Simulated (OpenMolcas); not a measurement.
**Co⁴⁺ among point charges: CASSCF levels and susceptibility**

How does a field of 6 point charges split the states of Co⁴⁺, and what χT follows?

The numbers are computed with OpenMolcas 26.06 (state-averaged CASSCF, spin-orbit coupling by RASSI with atomic mean-field integrals), except any that are marked as measured or tabulated.

1 further run of the same task is left out (set aside as unsound or not needed).

**1. The atom as given**

| Quantity | Value |
| --- | --- |
| Species | Co⁴⁺ (cobalt, Z = 27, 23 electrons) |
| Basis | ANO-RCC-VTZP [6s5p3d2f1g], 59 functions |
| Scalar Hamiltonian | DKH2, point nucleus |
| Inactive shells | 1s 2s 2p 3s 3p |
| Active space | 5 electrons in 5 orbitals (3d) |
| Some configurations of this space | 3d⁵ |
| Orbitals | optimised for each spin and parity, averaged over all roots |

Outer shells as boxes (Hund's rule):

3d5
```
3d [↑ ][↑ ][↑ ][↑ ][↑ ]
```

The ion sits among 6 point charges of -2 e arranged as a tetragonal octahedron (D4h), 1.81 Å from the ion, with the axial distance 1.647 Å.

The work runs as a chain of OpenMolcas steps in one folder; each step below is one input file. Labels, J, g values, rates, χT and fits are worked out afterwards by a script from the matrices that RASSI stores. The input lists half of the charges; inversion (Group=XYZ) makes the rest.

**2. GATEWAY and SEWARD: basis and integrals**

Contents of a.inp:

```
&GATEWAY
Coord
1

Co 0.0 0.0 0.0
Basis=ANO-RCC-VTZP
Group=XYZ
NoMove
AngMom=0.0 0.0 0.0
AMFI
XField
3 Angstrom 0
1.810000 0.000000 0.000000 -2.000000
0.000000 1.810000 0.000000 -2.000000
0.000000 0.000000 1.647100 -2.000000
&SEWARD
```

Run with:

```
OMP_NUM_THREADS=1 MOLCAS_MEM=1689 MOLCAS_PROJECT=a pymolcas a.inp > a.log
```

Standard output:

```text
Basis set label: CO.ANO-RCC...6S5P3D2F1G.

      Electronic valence basis set:
      ------------------
      Associated Effective Charge  27.000000 au
      Associated Actual Charge     27.000000 au
      Nuclear Model: Point charge

      Shell  nPrim  nBasis  Cartesian Spherical Contaminant
         s      21       6        X
         p      15       5        X
         d      10       3                 X
         f       6       2                 X
         g       4       1                 X
                  Relativistic Douglas-Kroll-Hess integrals:
                    - DKH order of Hamiltonian: 2
                    - DKH order of Properties : 0
                  Atomic mean-field integrals
```

**3. CASSCF: sextets of even parity, 1 root**

Contents of a.inp:

```
&RASSCF
FileOrb=start.orb
Symmetry=1
Spin=6
nActEl=5 0 0
Inactive=3 6
Ras2=5 0
CIRoot=1 1 1
SDav=1
CIMx=300
Iter=120 100
PrWF=0.3
OrbListing=Nothing
MaxOrb=0
>>> COPY $Project.JobIph JOB001
```

start.orb holds the contracted functions of the basis, ordered by shell, or the orbitals of the step before.

Standard output:

```text
Wave function specifications:
      -----------------------------

      Number of closed shell electrons          18
      Number of electrons in active shells       5
      Max number of holes in RAS1 space          0
      Max nr of electrons in RAS3 space          0
      Number of inactive orbitals                9
      Number of active orbitals                  5
      Number of secondary orbitals              45
      Spin quantum number                      2.5
      State symmetry                             1
Orbital specifications:
      -----------------------

      Symmetry species                           1   2
                                                ag  au
      Frozen orbitals                            0   0
      Inactive orbitals                          3   6
      Active orbitals                            5   0
      RAS1 orbitals                              0   0
      RAS2 orbitals                              5   0
      RAS3 orbitals                              0   0
      Secondary orbitals                        22  23
      Deleted orbitals                           0   0
      Number of basis functions                 30  29
      Number of CSFs                             1
      Number of root(s) required                 1
      Iter CI   SX   CI       RASSCF       Energy    max ROT     max BLB   max BLB  Level Ln srch  Step   QN
          iter iter root      energy       change     param      element    value   shift minimum  type update
 Nr of preliminary CI iterations:   1
      Total energies have been shifted. Add                -1000.00 au
        1   1   10    1  -401.78444361    0.00E+00  -2.17E-01*   6  12 2 -7.33E-01*  0.17   0.00    SX    NO
        2   1   11    1  -402.50737869   -7.23E-01*  2.11E-02    4  10 2  3.16E-01*  0.65   0.00    SX    NO
        3   1   12    1  -402.53892941   -3.16E-02* -1.31E-02    6  14 1  3.39E-02*  0.55   0.00    SX    NO
        4   1   10    1  -402.54075244   -1.82E-03*  3.28E-03    4  10 2  2.06E-02*  0.58   0.00    SX    NO
        5   1   10    1  -402.54088261   -1.30E-04* -6.91E-04    6  12 2 -2.35E-03*  0.57   0.83    QN   YES
        6   1    9    1  -402.54089274   -1.01E-05*  1.54E-04    5  11 2  3.09E-04*  0.58   1.09    QN   YES
        7   1    7    1  -402.54089293   -1.88E-07*  3.01E-05    4  10 2  6.56E-05   0.58   1.09    QN   YES
        8   1    7    1  -402.54089293   -2.61E-09   3.04E-06    5   8 2 -4.55E-06   0.58   1.05    QN   YES
      Convergence after  8 iterations
        9   1    7    1  -402.54089293   -2.80E-11   3.04E-06    6  12 2 -9.41E-07   0.58   1.05    QN   YES
      Natural orbitals and occupation numbers for root  1
      sym 1:   1.000000   1.000000   1.000000   1.000000   1.000000
::    RASSCF root number  1 Total energy:  -1402.54089293
```

**4. Reference wave functions, quartets of even parity, 24 roots**

Contents of a.inp:

```
&RASSCF
FileOrb=start.orb
Symmetry=1
Spin=4
nActEl=5 0 0
Inactive=3 6
Ras2=5 0
CIRoot=24 24 1
SDav=24
CIMx=300
Iter=120 100
PrWF=0.3
OrbListing=Nothing
MaxOrb=0
>>> COPY $Project.JobIph JOB002
```

Standard output:

```text
Wave function specifications:
      -----------------------------

      Number of closed shell electrons          18
      Number of electrons in active shells       5
      Max number of holes in RAS1 space          0
      Max nr of electrons in RAS3 space          0
      Number of inactive orbitals                9
      Number of active orbitals                  5
      Number of secondary orbitals              45
      Spin quantum number                      1.5
      State symmetry                             1
Orbital specifications:
      -----------------------

      Symmetry species                           1   2
                                                ag  au
      Frozen orbitals                            0   0
      Inactive orbitals                          3   6
      Active orbitals                            5   0
      RAS1 orbitals                              0   0
      RAS2 orbitals                              5   0
      RAS3 orbitals                              0   0
      Secondary orbitals                        22  23
      Deleted orbitals                           0   0
      Number of basis functions                 30  29
      Number of CSFs                            24
      Number of root(s) required                24
      Iter CI   SX   CI       RASSCF       Energy    max ROT     max BLB   max BLB  Level Ln srch  Step   QN
          iter iter root      energy       change     param      element    value   shift minimum  type update
 Nr of preliminary CI iterations:   1
      Total energies have been shifted. Add                -1000.00 au
        1   1   11    0  -402.29467607    0.00E+00  -1.88E-02    6  14 1 -2.60E-02*  0.57   0.00    SX    NO
        2   1   10    0  -402.29619155   -1.52E-03*  2.85E-02    6  12 2 -1.81E-02*  0.54   0.00    SX    NO
        3   1   10    0  -402.29654929   -3.58E-04*  5.17E-02    6  11 1  3.03E-03*  0.54   0.00    SX    NO
        4   1   10    0  -402.29731558   -7.66E-04*  7.16E-02    6  12 2 -6.89E-03*  0.52   0.00    SX    NO
        5   1   10    0  -402.29883881   -1.52E-03*  8.24E-02    6  12 2 -1.25E-02*  0.48   2.50    LS   YES
        6   1   10    0  -402.30047670   -1.64E-03*  1.67E-01*   6  12 2 -2.67E-02*  0.41   1.68    QN   YES
        7   1   10    0  -402.30143848   -9.62E-04* -4.92E-02    6  12 2 -3.63E-02*  0.24   0.66    QN   YES
        8   1   10    0  -402.30255885   -1.12E-03* -3.61E-03    6  12 2 -1.58E-02*  0.30   1.33    QN   YES
        9   1    9    0  -402.30280530   -2.46E-04*  7.04E-03    6  12 2 -1.74E-03*  0.30   1.18    QN   YES
       10   1    8    0  -402.30281987   -1.46E-05*  1.27E-03    6  19 2  1.31E-04*  0.29   1.12    QN   YES
       11   1    7    0  -402.30282011   -2.42E-07*  3.50E-05    4  12 1 -1.58E-05   0.29   1.02    QN   YES
       12   1    6    0  -402.30282011   -6.44E-10   1.36E-06    6   9 1  1.58E-06   0.29   1.09    QN   YES
      Convergence after 12 iterations
       13   1    6    0  -402.30282011   -9.32E-12   1.36E-06    6  12 2 -4.41E-07   0.29   1.09    QN   YES
      Natural orbitals and occupation numbers for root  1
      sym 1:   1.000000   1.000000   1.000000   1.000000   1.000000
      Natural orbitals and occupation numbers for root  2
      sym 1:   1.609769   1.000000   1.000000   1.000000   0.390231
      Natural orbitals and occupation numbers for root  3
      sym 1:   1.000000   1.000000   1.000000   1.000000   1.000000
::    RASSCF root number  1 Total energy:  -1402.38550464
::    RASSCF root number  2 Total energy:  -1402.35999818
::    RASSCF root number  3 Total energy:  -1402.35506780
::    RASSCF root number  4 Total energy:  -1402.35456761
::    RASSCF root number  5 Total energy:  -1402.35456761
::    RASSCF root number  6 Total energy:  -1402.34779687
::    RASSCF root number  7 Total energy:  -1402.34779687
::    RASSCF root number  8 Total energy:  -1402.34704414
::    RASSCF root number  9 Total energy:  -1402.34460237
::    RASSCF root number 10 Total energy:  -1402.31873855
::    RASSCF root number 11 Total energy:  -1402.31737760
::    RASSCF root number 12 Total energy:  -1402.30904118
::    RASSCF root number 13 Total energy:  -1402.30904118
::    RASSCF root number 14 Total energy:  -1402.30739601
::    RASSCF root number 15 Total energy:  -1402.30739601
::    RASSCF root number 16 Total energy:  -1402.30693996
::    RASSCF root number 17 Total energy:  -1402.30215899
::    RASSCF root number 18 Total energy:  -1402.24268572
::    RASSCF root number 19 Total energy:  -1402.24129692
::    RASSCF root number 20 Total energy:  -1402.22696467
::    RASSCF root number 21 Total energy:  -1402.22696467
::    RASSCF root number 22 Total energy:  -1402.21825139
::    RASSCF root number 23 Total energy:  -1402.21824188
::    RASSCF root number 24 Total energy:  -1402.21824188
```

**5. CASSCF: doublets of even parity, 75 roots**

Contents of a.inp:

```
&RASSCF
FileOrb=start.orb
Symmetry=1
Spin=2
nActEl=5 0 0
Inactive=3 6
Ras2=5 0
CIRoot=75 75 1
SDav=75
CIMx=300
Iter=120 100
PrWF=0.3
OrbListing=Nothing
MaxOrb=0
>>> COPY $Project.JobIph JOB003
```

Standard output:

```text
Wave function specifications:
      -----------------------------

      Number of closed shell electrons          18
      Number of electrons in active shells       5
      Max number of holes in RAS1 space          0
      Max nr of electrons in RAS3 space          0
      Number of inactive orbitals                9
      Number of active orbitals                  5
      Number of secondary orbitals              45
      Spin quantum number                      0.5
      State symmetry                             1
Orbital specifications:
      -----------------------

      Symmetry species                           1   2
                                                ag  au
      Frozen orbitals                            0   0
      Inactive orbitals                          3   6
      Active orbitals                            5   0
      RAS1 orbitals                              0   0
      RAS2 orbitals                              5   0
      RAS3 orbitals                              0   0
      Secondary orbitals                        22  23
      Deleted orbitals                           0   0
      Number of basis functions                 30  29
      Number of CSFs                            75
      Number of root(s) required                75
      Iter CI   SX   CI       RASSCF       Energy    max ROT     max BLB   max BLB  Level Ln srch  Step   QN
          iter iter root      energy       change     param      element    value   shift minimum  type update
 Nr of preliminary CI iterations:   1
      Total energies have been shifted. Add                -1000.00 au
        1   1   11    0  -402.16310747    0.00E+00  -6.05E-03    5  13 1 -1.38E-02*  0.34   0.00    SX    NO
        2   1   11    0  -402.16358136   -4.74E-04* -2.11E-02    6  12 2 -1.29E-02*  0.33   0.00    SX    NO
        3   1   12    0  -402.16364495   -6.36E-05*  1.15E-02    6  12 2  1.14E-02*  0.36   0.00    SX    NO
        4   1   11    0  -402.16367163   -2.67E-05*  1.35E-02    6  12 2 -9.02E-03*  0.34   0.00    SX    NO
        5   1   11    0  -402.16368734   -1.57E-05*  6.25E-03    6  12 2  8.75E-03*  0.36   0.53    LS   YES
        6   1    8    0  -402.16374129   -5.40E-05*  6.95E-04    6  12 2  5.73E-04*  0.35   1.02    QN   YES
        7   1    8    0  -402.16374203   -7.43E-07*  5.63E-04    6  12 2  2.26E-04*  0.35   1.81    LS   YES
        8   1    7    0  -402.16374222   -1.86E-07* -1.43E-04    5  11 2 -5.71E-05   0.35   1.00    QN   YES
        9   1    6    0  -402.16374223   -1.40E-08* -7.20E-06    6  12 2  9.14E-06   0.35   1.06    QN   YES
       10   1    4    0  -402.16374223   -1.15E-10  -3.46E-07    6  12 2  2.38E-06   0.35   1.14    QN   YES
      Convergence after 10 iterations
       11   1    4    0  -402.16374223   -3.87E-12  -3.46E-07    6  12 2  2.13E-07   0.35   1.14    QN   YES
      Natural orbitals and occupation numbers for root  1
      sym 1:   1.484762   1.000000   0.988102   1.000000   0.527135
      Natural orbitals and occupation numbers for root  2
      sym 1:   1.012038   1.000054   0.984529   1.000054   1.003326
      Natural orbitals and occupation numbers for root  3
      sym 1:   1.263315   1.087846   0.825466   1.179572   0.643802
::    RASSCF root number  1 Total energy:  -1402.29246843
::    RASSCF root number  2 Total energy:  -1402.28889208
::    RASSCF root number  3 Total energy:  -1402.28299281
::    RASSCF root number  4 Total energy:  -1402.28299281
::    RASSCF root number  5 Total energy:  -1402.28082690
::    RASSCF root number  6 Total energy:  -1402.28072506
::    RASSCF root number  7 Total energy:  -1402.27299258
::    RASSCF root number  8 Total energy:  -1402.27072951
::    RASSCF root number  9 Total energy:  -1402.27072951
::    RASSCF root number 10 Total energy:  -1402.27043587
::    RASSCF root number 11 Total energy:  -1402.26888431
::    RASSCF root number 12 Total energy:  -1402.26847826
::    RASSCF root number 13 Total energy:  -1402.26847825
::    RASSCF root number 14 Total energy:  -1402.25043085
::    RASSCF root number 15 Total energy:  -1402.24661506
::    RASSCF root number 16 Total energy:  -1402.24607191
::    RASSCF root number 17 Total energy:  -1402.24607189
::    RASSCF root number 18 Total energy:  -1402.24097087
::    RASSCF root number 19 Total energy:  -1402.23781687
::    RASSCF root number 20 Total energy:  -1402.23011977
::    RASSCF root number 21 Total energy:  -1402.23011976
::    RASSCF root number 22 Total energy:  -1402.22790409
::    RASSCF root number 23 Total energy:  -1402.22790409
::    RASSCF root number 24 Total energy:  -1402.22570239
::    RASSCF root number 25 Total energy:  -1402.22181608
::    RASSCF root number 26 Total energy:  -1402.22142204
::    RASSCF root number 27 Total energy:  -1402.21893696
::    RASSCF root number 28 Total energy:  -1402.21309186
::    RASSCF root number 29 Total energy:  -1402.21309185
::    RASSCF root number 30 Total energy:  -1402.21240146
```

[end of part 1 of 2]

The OpenMolcas run behind this needed 21 s on one thread (processor not recorded).
